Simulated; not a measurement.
# SiC: optics and band edges

Aim: levels on a fine mesh, and what follows from them: optical spectra of independent particles, band edges or the Fermi surface. Runs: cell and atoms relaxed (PAW); reference run (PAW); unstrained (PAW); all lengths changed by -0.5 % (PAW); all lengths changed by +0.5 % (PAW); z strained by -0.5 %, x and y held (PAW); z strained by +0.5 %, x and y held (PAW); equal xy, yz and zx engineering shears of -0.5 % (PAW); equal xy, yz and zx engineering shears of +0.5 % (PAW).

Method: DFT r²SCAN, frozen-core PAW, scalar-relativistic unless said.

### Step 1. Starting point

It takes space group P6_3mc (No. 186, hexagonal). Conventional cell: a = 3.076 Å, b = 3.076 Å, c = 5.048 Å, α = 90.00°, β = 90.00°, γ = 120.00°. Si (site symmetry 3m) has 4 C at 1.87 to 1.94 Å as nearest neighbours. C (site symmetry 3m) is surrounded by 4 Si at 1.87 to 1.94 Å.

Coordinates:

```cif
data_structure
_symmetry_space_group_name_H-M 'P 1'
_symmetry_Int_Tables_number 1
_cell_length_a 3.0760
_cell_length_b 3.0760
_cell_length_c 5.0480
_cell_angle_alpha 90.000
_cell_angle_beta 90.000
_cell_angle_gamma 120.000
_cell_volume 41.36
loop_
_atom_site_label
_atom_site_type_symbol
_atom_site_fract_x
_atom_site_fract_y
_atom_site_fract_z
_atom_site_occupancy
Si1 Si 0.33333 0.66667 0.00000 1
Si2 Si 0.66667 0.33333 0.50000 1
C1 C 0.33333 0.66667 0.38500 1
C2 C 0.66667 0.33333 0.88500 1
```

Cartesian axes are those of the input's lattice vectors. The structure goes back to a database entry.

### Step 2. Cell and atoms relaxed, PAW

Input file input.yaml:

```yaml
crystal:
  lattice:
    - [3.07599999998, 0.0, 0.0]
    - [-1.53799999999, 2.66389414203, 0.0]
    - [0.0, 0.0, 5.048]
  atoms:
    - { symbol: Si, position: [0.333333333333, 0.666666666667, 0.0] }
    - { symbol: Si, position: [0.666666666667, 0.333333333333, 0.5] }
    - { symbol: C, position: [0.333333333333, 0.666666666667, 0.385] }
    - { symbol: C, position: [0.666666666667, 0.333333333333, 0.885] }
kpoints:
  mp_grid: { grid: [12, 12, 6] }
scf:
  occupations: { method: fermi_dirac, width: 0.08 }
hamiltonian:
  xc: r2scan
  pseudopotentials: { kind: paw }
relax:
  f_tol: 0.002
  max_steps: 80
  cell: {}
output:
  forces: true
  stress: true
  write_density: true
  write_potential: true
  elf: true
  volumetric_format: npy
```

Started as:

```console
> dft run input.yaml --threads 2 --pin off --max-ram 6144MiB --backend cpu --events-out ev --progress --plain --runs-dir out
```

The log of the run, shortened:

```text
[...]
Pseudopotentials: kind: paw
Pseudopotential: Si, paw, valence charge 4, recommended cutoff 500 eV (meta_gga), Si.paw
Pseudopotential: C, paw, valence charge 4, recommended cutoff 500 eV (meta_gga), C.paw
Functional definition: r2SCAN
[...]
Crystal: 4 atoms, lattice volume = 41.364 Å³
Basis set: ecut = 500 eV, 1099 PW (Γ), exchange–correlation on 96×96×160 points (64 copies of the dense FFT grid, shifted against one another)
Bands: 12, of which v1, the nominal top of the filled ones, is band 8 counted from 1 (7 counted from 0)
Symmetry: 12 space group operations
Space group: P63mc (ITA 186), of the structure as read, at distance tolerance 3.5e-5 Å
k-points: 76 of 864 (time reversal used)
[...]
relax step   2: F+E_penalty+E_count = -1782.63649602 eV  Δ(F+E_penalty+E_count) = -2.171e-2 eV  max|allowed force component| = 4.156e-1 eV/Å  Δτ_max = 0.0137 Å  P = +0.129 GPa  Ω = 41.367 Å³  energy of the carried Pulay correction = -4.219e-7 eV  (5 SCF iters, dr2 threshold 4.00e-7 eV, accepted)
[...]
relax step   3: F+E_penalty+E_count = -1782.57980153 eV  Δ(F+E_penalty+E_count) = +5.669e-2 eV  max|allowed force component| = 8.810e-1 eV/Å  Δτ_max = 0.0230 Å  P = +1.078 GPa  Ω = 41.252 Å³  energy of the carried Pulay correction = +1.421e-5 eV  (5 SCF iters, dr2 threshold 4.00e-7 eV, [...]
SCF iter   7: F=—  HF=-1782.651821 eV  |F-HF|=—  |Δ(HF+E_count)|=  3.89e-10  Δρ=6.63e-7  dr2=7.54e-11  dr2_τ=1.69e-12  ethr=2.13e-11  ⟨swp⟩=2.8  Hψ=1549  notcnv=0
```

### Step 3. More of the same log: cell and atoms relaxed by PAW

Output, continued:

```text
SCF iter   8: F=-1782.651821 eV  HF=-1782.651821 eV  |F-HF|=1.82e-12  |Δ(HF+E_count)|=  1.59e-11  Δρ=5.90e-8  dr2=6.69e-13  dr2_τ=1.71e-14  ethr=1.00e-12  ⟨swp⟩=6.0  Hψ=3945  notcnv=0
SCF 4 converged in 8 iterations: F = -1782.651821 eV  dr2 = 6.69e-13
relax step   4: F+E_penalty+E_count = -1782.65182109 eV  Δ(F+E_penalty+E_count) = -1.533e-2 eV  max|allowed force component| = 3.009e-5 eV/Å  Δτ_max = 0.0095 Å  P = +0.152 GPa  Ω = 41.320 Å³  energy of the carried Pulay correction = +5.527e-6 eV  (8 SCF iters, accepted)
Crystal: 4 atoms, lattice volume = 41.334 Å³
iter 1 solved again at ethr=1.94e-8 eV; its pass at ethr=3.10e-3 eV (dr2=3.10e-6 eV) is discarded
SCF iter   1: F=—  HF=-1782.651829 eV  |F-HF|=—  |Δ(HF+E_count)|=         —  Δρ=7.50e-5  dr2=2.87e-6  dr2_τ=8.49e-7  ethr=1.94e-8  ⟨swp⟩=1.1  Hψ=5531  notcnv=0
preconditioner: auto → none  [insulator: Δε(μ)=2.650 eV  Ē_g=12.753 eV  σ=0.080 eV  W_gap=1.00  n_scr=2 (ndim 8)  ℏωp=23.1 eV  f_vac=0.000  D(μ)=0.00/eV (n_scr^D=0)  ε∞_Penn≈4.3]
SCF iter   2: F=—  HF=-1782.651829 eV  |F-HF|=—  |Δ(HF+E_count)|=   2.26e-9  Δρ=1.44e-5  dr2=6.61e-8  dr2_τ=6.07e-8  ethr=1.80e-8  ⟨swp⟩=2.0  Hψ=1474  notcnv=0
SCF iter   3: F=-1782.651829 eV  HF=-1782.651829 eV  |F-HF|=1.18e-9  |Δ(HF+E_count)|=   2.04e-8  Δρ=6.43e-6  dr2=1.44e-8  dr2_τ=3.71e-10  ethr=4.01e-10  ⟨swp⟩=7.2  Hψ=4845  notcnv=0
SCF 5 converged in 3 iterations: F = -1782.651829 eV  dr2 = 1.44e-8
relax step   5: F+E_penalty+E_count = -1782.65182904 eV  Δ(F+E_penalty+E_count) = -7.959e-6 eV  max|allowed force component| = 3.640e-4 eV/Å  Δτ_max = 0.0000 Å  P = +0.078 GPa  Ω = 41.334 Å³  energy of the carried Pulay correction = +3.831e-6 eV  (3 SCF iters, dr2 threshold 6.41e-8 eV, accepted)
Crystal: 4 atoms, lattice volume = 41.348 Å³
iter 1 solved again at ethr=2.27e-8 eV; its pass at ethr=3.10e-3 eV (dr2=3.64e-6 eV) is discarded
SCF iter   1: F=—  HF=-1782.651831 eV  |F-HF|=—  |Δ(HF+E_count)|=         —  Δρ=8.02e-5  dr2=3.38e-6  dr2_τ=9.66e-7  ethr=2.27e-8  ⟨swp⟩=1.0  Hψ=5529  notcnv=0
preconditioner: auto → none  [insulator: Δε(μ)=2.651 eV  Ē_g=12.750 eV  σ=0.080 eV  W_gap=1.00  n_scr=2 (ndim 8)  ℏωp=23.1 eV  f_vac=0.000  D(μ)=0.00/eV (n_scr^D=0)  ε∞_Penn≈4.3]
SCF iter   2: F=—  HF=-1782.651831 eV  |F-HF|=—  |Δ(HF+E_count)|=   9.04e-8  Δρ=1.82e-5  dr2=1.04e-7  dr2_τ=6.94e-8  ethr=2.12e-8  ⟨swp⟩=2.0  Hψ=1473  notcnv=0
SCF iter   3: F=—  HF=-1782.651831 eV  |F-HF|=—  |Δ(HF+E_count)|=   2.92e-8  Δρ=8.03e-6  dr2=2.20e-8  dr2_τ=6.38e-10  ethr=1.00e-10  ⟨swp⟩=7.5  Hψ=4925  notcnv=0
SCF iter   4: F=-1782.651831 eV  HF=-1782.651831 eV  |F-HF|=1.57e-10  |Δ(HF+E_count)|=   4.19e-9  Δρ=1.05e-6  dr2=3.42e-10  dr2_τ=2.02e-11  ethr=1.00e-10  ⟨swp⟩=7.1  Hψ=4713  notcnv=0
SCF 6 converged in 4 iterations: F = -1782.651831 eV  dr2 = 3.42e-10
relax step   6: F+E_penalty+E_count = -1782.65183074 eV  Δ(F+E_penalty+E_count) = -1.693e-6 eV  max|allowed force component| = 9.423e-5 eV/Å  Δτ_max = 0.0000 Å  P = -0.000 GPa  Ω = 41.348 Å³  energy of the carried Pulay correction = +2.032e-6 eV  (4 SCF iters, dr2 threshold 1.60e-8 eV, accepted)
Initial wavefunctions: pseudopotential atomic-orbital guess (no wavefunctions were taken with the density)
iter 1 solved again at ethr=4.06e-8 eV; its pass at ethr=3.10e-3 eV (dr2=6.50e-6 eV) is discarded
SCF iter   1: F=—  HF=-1782.651826 eV  |F-HF|=—  |Δ(HF+E_count)|=         —  Δρ=1.32e-6  dr2=4.15e-10  dr2_τ=6.06e-11  ethr=4.06e-8  ⟨swp⟩=3.2  Hψ=8824  notcnv=0
eigensolver tolerance schedule: the retry pair's looser diagonalisation over-reported the residual by 15668.59 of it (diagonalisation noise at 0.26 of the residual, at the tolerance the schedule requests for it); recorded, not acted on — ethr = c·dr2/N_el stays at c = 1.0e-1
preconditioner: auto → none  [insulator: Δε(μ)=2.652 eV  Ē_g=12.751 eV  σ=0.080 eV  W_gap=1.00  n_scr=2 (ndim 8)  ℏωp=23.1 eV  f_vac=0.000  D(μ)=0.00/eV (n_scr^D=0)  ε∞_Penn≈4.3]
SCF iter   2: F=—  HF=-1782.651828 eV  |F-HF|=—  |Δ(HF+E_count)|=   1.62e-6  Δρ=3.99e-7  dr2=3.07e-11  dr2_τ=1.96e-11  ethr=1.00e-12  ⟨swp⟩=6.1  Hψ=6564  notcnv=0
SCF iter   3: F=-1782.651828 eV  HF=-1782.651828 eV  |F-HF|=7.96e-12  |Δ(HF+E_count)|=  1.71e-11  Δρ=2.03e-7  dr2=5.41e-12  dr2_τ=7.18e-13  ethr=1.00e-12  ⟨swp⟩=4.7  Hψ=4093  notcnv=0
SCF 7 converged in 3 iterations: F = -1782.651828 eV  dr2 = 5.41e-12
relax step   7: F+E_penalty+E_count = -1782.65182808 eV  Δ(F+E_penalty+E_count) = +2.653e-6 eV  max|allowed force component| = 9.511e-5 eV/Å  Δτ_max = 0.0000 Å  P = +0.000 GPa  Ω = 41.348 Å³  stress off target by 8.28e-4 GPa  SCF on the basis re-selected at this cell (its energy is not comparable with the rows above)  (3 SCF iters)
basis re-selected at this cell: Δ(F+E_penalty+E_count) = +2.653e-6 eV, ΔP = +0.000 GPa vs the last step (what re-selecting the basis moved, of the pressure what is left beyond the Pulay correction that the steps carried, after the strain that the cell walked since its last selection, with what the two solves' SCF thresholds leave and, on support functions, any second-order correction that the steps lacked; it is no measure of the basis error at this ecutwfc). This SCF's stress stands 8.28e-4 GPa from its target on what of the cell is left free (relax.cell.stress_tol is 5.00e-2 GPa) and its largest allowed force component is 9.51e-5 eV/Å (relax.f_tol is 2.00e-3 eV/Å): within both
SCF converged after 3 iterations
Free energy (F): -1782.651828 eV
Harris-Foulkes:  -1782.651828 eV  (|F-HF|=7.96e-12)
Internal energy: -1782.651828 eV  (E = F + TS)
E sigma→0 (E₀):  -1782.651828 eV
Fermi energy:    10.902233 eV
--- Per-component energies (eV) ---
  E_band       = 51.172699
  E_kinetic    = 272.222429
  E_local      = -208.963570  (includes V_loc(G=0)·N_el)
  E_nonlocal   = 100.682350
  E_hartree    = 65.869638
  E_xc         = -202.782685
  E_vxc        = -237.377076  (∫ρ·V_xc dr)
  E_paw        = -1240.568575  (= ΣΔE_a)
  E_vpaw       = -18.273079  (= ΣTr[D̂ρ^β])
  E_aug_tail   = 0.000016  (compensation charges beyond the density's cutoff)
  E_vtau       = 11.142361  (kinetic-family band-sum trace: ∫τ·v_τ [+ j·A + Jᵃ·Aᵃ] dr)
  E_ewald      = -568.909017
  E_core_change = -0.202413  (= ΣΔE_core)
  E_smearing   = -0.000000  (= −TS)
  E_closure    = 0.000000  (closes the sum)
  Σ components = -1782.651828   (vs F -1782.651828, Δ=0.00e0)
--- Forces (eV/Å), atoms counted from 1 ---
  atom   1  Si     0.00000000    -0.00000000     0.00009679
  atom   2  Si     0.00000000     0.00000000     0.00009679
  atom   3  C      0.00000000    -0.00000000    -0.00009343
  atom   4  C     -0.00000000     0.00000000    -0.00009343
  max |Σ_I F_I| component: 6.73e-6 eV/Å
--- Stress (GPa, compression-positive) ---
       -0.000410       0.000000      -0.000000
        0.000000      -0.000410       0.000000
       -0.000000       0.000000       0.000828
  P = ⅓ Tr σ = 0.0000 GPa (0.000 kbar)
--- Band table (eV; the first three rows and the last of 76) ---
  k-point 0: bands = ["-6.8295", "-3.2020", "0.5326", "8.1426", "8.1426", "9.4126", "9.5253", "9.5253", "14.8904", "16.2746", "16.7159", "16.7159"]
  k-point 1: bands = ["-6.6888", "-3.7332", "1.2941", "8.2223", "8.2223", "8.6451", "9.4173", "9.4173", "15.0203", "16.7595", "16.7595", "16.8564"]
  k-point 2: bands = ["-6.2713", "-4.7008", "2.9377", "6.9138", "8.4481", "8.4481", "9.1352", "9.1352", "15.4030", "16.7714", "16.9645", "16.9645"]
  k-point 75: bands = ["-1.9751", "-1.9751", "1.5322", "1.5322", "3.6994", "3.6994", "7.7054", "7.7054", "15.1094", "15.1094", "16.0823", "16.0823"]
--- Relaxed structure (6 steps of the walk, 5 accepted, 1 SCFs on fresh bases) ---
  F+E_penalty+E_count = -1782.65182808 eV   max|allowed force component| = 9.511e-5 eV/Å   (the final SCF, on the basis selected at the relaxed cell)
  cell:  # Å, volume = 41.3479 Å³
    - [3.075336288028456, 0.0, -8.850403004509786e-34]
    - [-1.537668144014228, 2.6633193506127806, 1.208987533789049e-33]
    - [-1.4524328467816099e-33, 1.4524328467816099e-33, 5.04821682182879]
  atoms:
    - { symbol: Si, position: [0.33333333333333337, 0.6666666666666667, 0.004598592982914982] }
    - { symbol: Si, position: [0.6666666666666667, 0.33333333333333337, 0.504598592982915] }
    - { symbol: C, position: [0.33333333333333337, 0.6666666666666667, 0.380401407017085] }
    - { symbol: C, position: [0.6666666666666667, 0.33333333333333337, 0.880401407017085] }
```

It took 30 s on 2 threads of Arm Neoverse V1, shared host; peak memory 0.47 GiB.

Relaxation path:

| step | energy from step 1 (eV/cell) | largest force component (eV/Å) | pressure (GPa) | volume (Å³) |
| --- | --- | --- | --- | --- |
| 1 | 0.0000 | 0.7725 | 0.19 | 41.36 |
| 2 | -0.0217 | 0.4156 | 0.13 | 41.37 |
| 3x | 0.0350 | 0.8810 | 1.08 | 41.25 |
| 4 | -0.0370 | 0.0000 | 0.15 | 41.32 |
| 5 | -0.0370 | 0.0004 | 0.08 | 41.33 |
| 6 | -0.0370 | 0.0001 | 0.00 | 41.35 |
| 7 | -0.0370 | 0.0001 | 0.00 | 41.35 |

Step 1 is the start. Step 7 repeats the geometry before on a plane-wave basis chosen anew for that cell, so the energy can jump there without any move; the table keeps such jumps. 1 step was tried and not accepted (marked x).

| input's cell | before | after | change |
| --- | --- | --- | --- |
| a (Å) | 3.076 | 3.075 | -0.0 % |
| b (Å) | 3.076 | 3.075 | -0.0 % |
| c (Å) | 5.048 | 5.048 | +0.0 % |
| volume (Å³/atom) | 10.34 | 10.34 | -0.0 % |

The largest move, 0.02 Å, apart from the change of the cell, is shared by several atoms, Si1 among them.

[end of part 1 of 3]
